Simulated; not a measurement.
# CdIn: single points about a listed cell, part 2 of 2

Aim: see how energy, forces, stress and gap of CdIn answer to moves of single atoms, random distortions, further strains and shifts, swapped elements. Nothing is relaxed unless a step says so.

DFT PBEsol, scalar-relativistic, plane waves, PAW.

## 6. Random moves and strain, cell strained

The change: strain xx, yy, zz, yz, xz, xy = -2.4, -2.2, -2.5, -0.3, +0.5, -0.2 %; atoms moved by 0.10 Å root mean square, at most 0.10 Å.

input.yaml

```yaml
crystal:
  lattice:
    - [3.0644066223, -0.0068454502, 0.0157005739]
    - [-1.538131645, 2.663286624, -0.0168515645]
    - [0.0288592398, -0.0191048168, 5.6262242457]
  atoms:
    - { symbol: Cd, position: [-0.0134603994, 0.0063837161, 0.4855418922] }
    - { symbol: In, position: [0.6801270694, 0.3269496139, 0.0144581078] }
basis:
  ecutwfc: 420
kpoints:
  mp_grid: { grid: [14, 14, 8] }
hamiltonian:
  xc: pbesol
scf:
  occupations: { method: gaussian, width: 0.1 }
output:
  forces: true
  stress: true
  eigenvalues: true
```

What it wrote (excerpt; [...] marks lines left out):

```text
Warning: RAYON_NUM_THREADS=1 ignored (pool sized by the plan → 1); use --threads N
[...]
Pseudopotentials: kind: paw
Pseudopotential: Cd, paw, valence charge 20, recommended cutoff 420 eV (normal), Cd.paw
Pseudopotential: In, paw, valence charge 13, recommended cutoff 420 eV (normal), In.paw
Functional definition: PBEsol
[...]
Crystal: 2 atoms, lattice volume = 45.857 Å³
Basis set: ecut = 420 eV, 883 PW (Γ), exchange–correlation on 48×48×80 points (8 copies of the dense FFT grid, shifted against one another)
Bands: 21, of which v1, the nominal top of the filled ones, is band 17 counted from 1 (16 counted from 0)
Symmetry: 1 space group operations
Space group: P1 (ITA 1), of the structure as read, at distance tolerance 3.6e-5 Å
k-points: 788 of 1568 (time reversal used)
[...]
SCF iter   1: F=—  HF=-13709.306187 eV  |F-HF|=—  |Δ(HF+E_count)|=         —  Δρ=5.22e-3  dr2=1.13e-2  ethr=1.77e-3  ⟨swp⟩=5.8  Hψ=69046  notcnv=0
[...]
SCF iter   6: F=-13709.302655 eV  HF=-13709.302655 eV  |F-HF|=6.27e-8  |Δ(HF+E_count)|=   1.44e-7  Δρ=1.07e-5  dr2=9.17e-8  ethr=3.03e-10  ⟨swp⟩=4.8  Hψ=64695  notcnv=0
[...]
SCF converged after 6 iterations
Free energy (F): -13709.302655 eV
[...]
E sigma→0 (E₀):  -13709.300007 eV
Entropy (-TS):   -0.005296 eV (-2.648 meV/atom)
Fermi energy:    12.772751 eV
[...]
--- Forces (eV/Å), atoms counted from 1 ---
  atom   1  Cd     0.01078053    -0.00179967     0.36431419
  atom   2  In    -0.01078192     0.00180004    -0.36435989
[...]
--- Stress (GPa, compression-positive) ---
        3.067372       0.014175       0.253038
        0.014175       3.198903      -0.121962
        0.253038      -0.121962       1.388400
  P = ⅓ Tr σ = 2.5516 GPa (25.516 kbar)
--- Band table (eV; the first three rows and the last of 788) ---
  k-point 0: bands = ["-90.0688", "-51.1586", "-51.1277", "-51.1270", "-2.1645", "-2.0209", "-2.0053", "-1.6731", "-1.6670", "2.9168", "3.3384", "3.7472", "3.7702", "4.2642", "4.2702", "8.6684", "9.1930", "22.5151", "24.4312", "24.7257", "25.2809"]
[...]
```

Run time: 47 s. Hardware: 1 thread of an Arm CPU, shared host; peak memory 0.91 GiB.

## 7. Substitution of an element, cell strained: In → Al, first probe

What differs from the listed cell: Al takes all sites of In, and lengths are scaled by 0.956 as a first guess of the size; strain xx, yy, zz, yz, xz, xy = -1.8, -1.8, -1.8, +0.0, +0.0, +0.0 %.

input.yaml

```yaml
crystal:
  lattice:
    - [2.9473819223, 0.0, 0.0]
    - [-1.4736909612, 2.5525076194, 0.0]
    - [0.0, 0.0, 5.4175855034]
  atoms:
    - { symbol: Cd, position: [0.0, 0.0, 0.5] }
    - { symbol: Al, position: [0.66666667, 0.33333333, 0.0] }
basis:
  ecutwfc: 420
kpoints:
  mp_grid: { grid: [9, 9, 4] }
hamiltonian:
  xc: pbesol
scf:
  occupations: { method: gaussian, width: 0.1 }
output:
  forces: true
  stress: true
  eigenvalues: true
```

What it wrote (excerpt; [...] marks lines left out):

```text
Warning: RAYON_NUM_THREADS=1 ignored (pool sized by the plan → 1); use --threads N
[...]
[... 2 set-up lines as earlier in the session ...]
Pseudopotential: Al, paw, valence charge 3, recommended cutoff 420 eV (normal), Al.paw
[... 1 set-up line as earlier in the session ...]
[...]
Crystal: 2 atoms, lattice volume = 40.758 Å³
Basis set: ecut = 420 eV, 787 PW (Γ), exchange–correlation on 40×40×80 points (8 copies of the dense FFT grid, shifted against one another)
Bands: 16, of which v1, the nominal top of the filled ones, is band 12 counted from 1 (11 counted from 0)
[... 1 set-up line as earlier in the session ...]
Space group: P-6m2 (ITA 187), of the structure as read, at distance tolerance 3.4e-5 Å
k-points: 36 of 324 (time reversal used)
[...]
SCF iter   1: F=—  HF=-8708.292062 eV  |F-HF|=—  |Δ(HF+E_count)|=         —  Δρ=4.20e-3  dr2=5.87e-3  ethr=1.77e-3  ⟨swp⟩=5.1  Hψ=2700  notcnv=0
[...]
SCF iter   6: F=-8708.290439 eV  HF=-8708.290439 eV  |F-HF|=2.24e-9  |Δ(HF+E_count)|=  1.96e-10  Δρ=2.77e-6  dr2=4.54e-9  ethr=4.35e-10  ⟨swp⟩=5.4  Hψ=2225  notcnv=0
[...]
SCF converged after 6 iterations
Free energy (F): -8708.290439 eV
[...]
E sigma→0 (E₀):  -8708.286575 eV
Entropy (-TS):   -0.007728 eV (-3.864 meV/atom)
Fermi energy:    10.669832 eV
[...]
--- Forces (eV/Å), atoms counted from 1 ---
  atom   1  Cd     0.00000000     0.00000000     0.00000000
  atom   2  Al     0.00000000     0.00000000     0.00000000
[...]
--- Stress (GPa, compression-positive) ---
       -1.667966      -0.000000       0.000000
       -0.000000      -1.667966       0.000000
        0.000000       0.000000      -3.774954
  P = ⅓ Tr σ = -2.3703 GPa (-23.703 kbar)
--- Band table (eV; the first three rows and the last of 36) ---
  k-point 0: bands = ["-92.2127", "-53.2853", "-53.2652", "-53.2652", "0.9447", "1.1619", "1.5364", "1.5364", "2.2222", "2.2222", "6.6954", "6.9692", "20.9390", "21.9036", "22.2324", "22.2324"]
[...]
```

It took 1.7 s on 1 thread of an Arm CPU, shared host; peak memory 0.29 GiB.

## 8. One element swapped, cell strained: In → Al

input.yaml, as its differences from that of step 7:

```diff
@@ -11,3 +11,3 @@
 kpoints:
-  mp_grid: { grid: [9, 9, 4] }
+  mp_grid: { grid: [18, 18, 8] }
 hamiltonian:
@@ -20 +20,2 @@
   eigenvalues: true
+  populations: true
```

What it wrote (excerpt; [...] marks lines left out):

```text
Warning: RAYON_NUM_THREADS=1 ignored (pool sized by the plan → 1); use --threads N
[...]
[... 4 set-up lines as earlier in the session ...]
[...]
Crystal: 2 atoms, lattice volume = 40.758 Å³
Basis set: ecut = 420 eV, 787 PW (Γ), exchange–correlation on 40×40×80 points (8 copies of the dense FFT grid, shifted against one another)
Bands: 16, of which v1, the nominal top of the filled ones, is band 12 counted from 1 (11 counted from 0)
[... 2 set-up lines as earlier in the session ...]
k-points: 185 of 2592 (time reversal used)
[...]
SCF converged after 6 iterations
Free energy (F): -8708.304243 eV
[...]
E sigma→0 (E₀):  -8708.302524 eV
Entropy (-TS):   -0.003438 eV (-1.719 meV/atom)
Fermi energy:    10.744407 eV
[...]
--- Forces (eV/Å), atoms counted from 1 ---
  atom   1  Cd     0.00000000     0.00000000     0.00000000
  atom   2  Al     0.00000000    -0.00000000     0.00000000
[...]
--- Stress (GPa, compression-positive) ---
       -2.892467      -0.000000       0.000000
       -0.000000      -2.892467       0.000000
        0.000000       0.000000      -2.803250
  P = ⅓ Tr σ = -2.8627 GPa (-28.627 kbar)
--- Band table (eV; the first three rows and the last of 185) ---
  k-point 0: bands = ["-92.2038", "-53.2701", "-53.2596", "-53.2596", "0.9539", "1.1587", "1.5395", "1.5395", "2.2341", "2.2341", "6.6910", "6.9736", "20.9381", "21.8996", "22.2179", "22.2179"]
[...]
--- Löwdin populations: 2 sites ---
  site symbol       q [e]
     0     Cd     19.1264
     1     Al      3.5456
  spilling = 0.014262 (of n_electrons = 23.000000)
```

It took 9.6 s on 1 thread of an Arm CPU, shared host; peak memory 0.39 GiB.

Site by site:

```
atom  Löwdin electrons
 Cd1             19.13
 Al2              3.55
```

The Löwdin counts miss 0.33 of the 23 electrons, which the atomic orbitals do not span, so they are no charges.

## 9. A change within a subgroup

Against the listed cell: strain xx, yy, zz, yz, xz, xy = +0.4, +0.4, -2.6, +0.0, +0.0, +0.0 %; atoms moved by 0.03 Å root mean square, at most 0.03 Å.

input.yaml

```yaml
crystal:
  lattice:
    - [3.1523298364, 0.0, 0.0]
    - [-1.5761649183, 2.7299977195, 0.0]
    - [0.0, 0.0, 5.6211450195]
  atoms:
    - { symbol: Cd, position: [0.0, 0.0, 0.4948023579] }
    - { symbol: In, position: [0.66666667, 0.33333333, 0.0051976421] }
basis:
  ecutwfc: 420
kpoints:
  mp_grid: { grid: [15, 15, 8] }
hamiltonian:
  xc: pbesol
scf:
  occupations: { method: gaussian, width: 0.1 }
output:
  forces: true
  stress: true
  eigenvalues: true
```

What it wrote (excerpt; [...] marks lines left out):

```text
Warning: RAYON_NUM_THREADS=1 ignored (pool sized by the plan → 1); use --threads N
[...]
[... 4 set-up lines as earlier in the session ...]
[...]
Crystal: 2 atoms, lattice volume = 48.375 Å³
Basis set: ecut = 420 eV, 931 PW (Γ), exchange–correlation on 48×48×80 points (8 copies of the dense FFT grid, shifted against one another)
Bands: 21, of which v1, the nominal top of the filled ones, is band 17 counted from 1 (16 counted from 0)
Symmetry: 6 space group operations
Space group: P3m1 (ITA 156), of the structure as read, at distance tolerance 3.6e-5 Å
k-points: 192 of 1800 (time reversal used)
[...]
SCF iter   1: F=—  HF=-13709.353352 eV  |F-HF|=—  |Δ(HF+E_count)|=         —  Δρ=4.80e-3  dr2=1.04e-2  ethr=1.77e-3  ⟨swp⟩=5.8  Hψ=16828  notcnv=0
[...]
SCF iter   6: F=-13709.349960 eV  HF=-13709.349960 eV  |F-HF|=4.61e-8  |Δ(HF+E_count)|=   4.53e-8  Δρ=1.02e-5  dr2=8.38e-8  ethr=3.03e-10  ⟨swp⟩=4.9  Hψ=15165  notcnv=0
[...]
SCF converged after 6 iterations
Free energy (F): -13709.349960 eV
[...]
E sigma→0 (E₀):  -13709.347261 eV
Entropy (-TS):   -0.005397 eV (-2.698 meV/atom)
Fermi energy:    11.891999 eV
[...]
--- Forces (eV/Å), atoms counted from 1 ---
  atom   1  Cd     0.00000000    -0.00000000     0.10813451
  atom   2  In     0.00000000    -0.00000000    -0.10815956
[...]
--- Stress (GPa, compression-positive) ---
       -0.773989      -0.000000       0.000000
       -0.000000      -0.773989      -0.000000
        0.000000      -0.000000      -0.806979
  P = ⅓ Tr σ = -0.7850 GPa (-7.850 kbar)
--- Band table (eV; the first three rows and the last of 192) ---
  k-point 0: bands = ["-90.8337", "-51.9216", "-51.8998", "-51.8998", "-2.9004", "-2.7856", "-2.7856", "-2.5076", "-2.5076", "2.4271", "2.7503", "3.0306", "3.0306", "3.4574", "3.4574", "8.1059", "8.6126", "21.9506", "22.8270", "22.8270", "24.0664"]
[...]
```

Run time: 12 s. Hardware: 1 thread of an Arm CPU, shared host; peak memory 0.46 GiB.

## 10. All points side by side

What follows sums up all 2 parts.

```
step                                                case  energy (meV/atom)  pressure (GPa)  largest force (eV/Å)  gap on the mesh (eV)
   2                             a single atom displaced               +0.0            -1.4                  0.01                  0.00
   4  substitution of an element, cell strained: Cd → Zn                n/a            -2.7                  0.00                  0.00
   5                             a single atom displaced               +2.4            -1.4                  0.12                  0.00
   6              random moves and strain, cell strained             +25.1*             2.6                  0.36                  0.00
   8         one element swapped, cell strained: In → Al                n/a            -2.9                  0.00                  0.00
   9                          a change within a subgroup              +1.5*            -0.8                  0.11                  0.00
```

Energies are counted from step 2, with the smearing taken to zero; a star marks another k mesh, which can shift energies by itself, so starred rows don't rank against the others. Other atoms or functionals have another zero of energy (n/a). A gap of 0.00 means none on the mesh at this level.

What this shows: Among the distorted cells of the listed formula and level the largest force, 0.36 eV/Å, comes in step 6, shared by 2 atoms. The pressure is 2.6 GPa in the smallest cell and -1.4 GPa in the largest; between them shape and moved atoms count too. The distorted cells of the listed formula and level show no gap on the mesh.
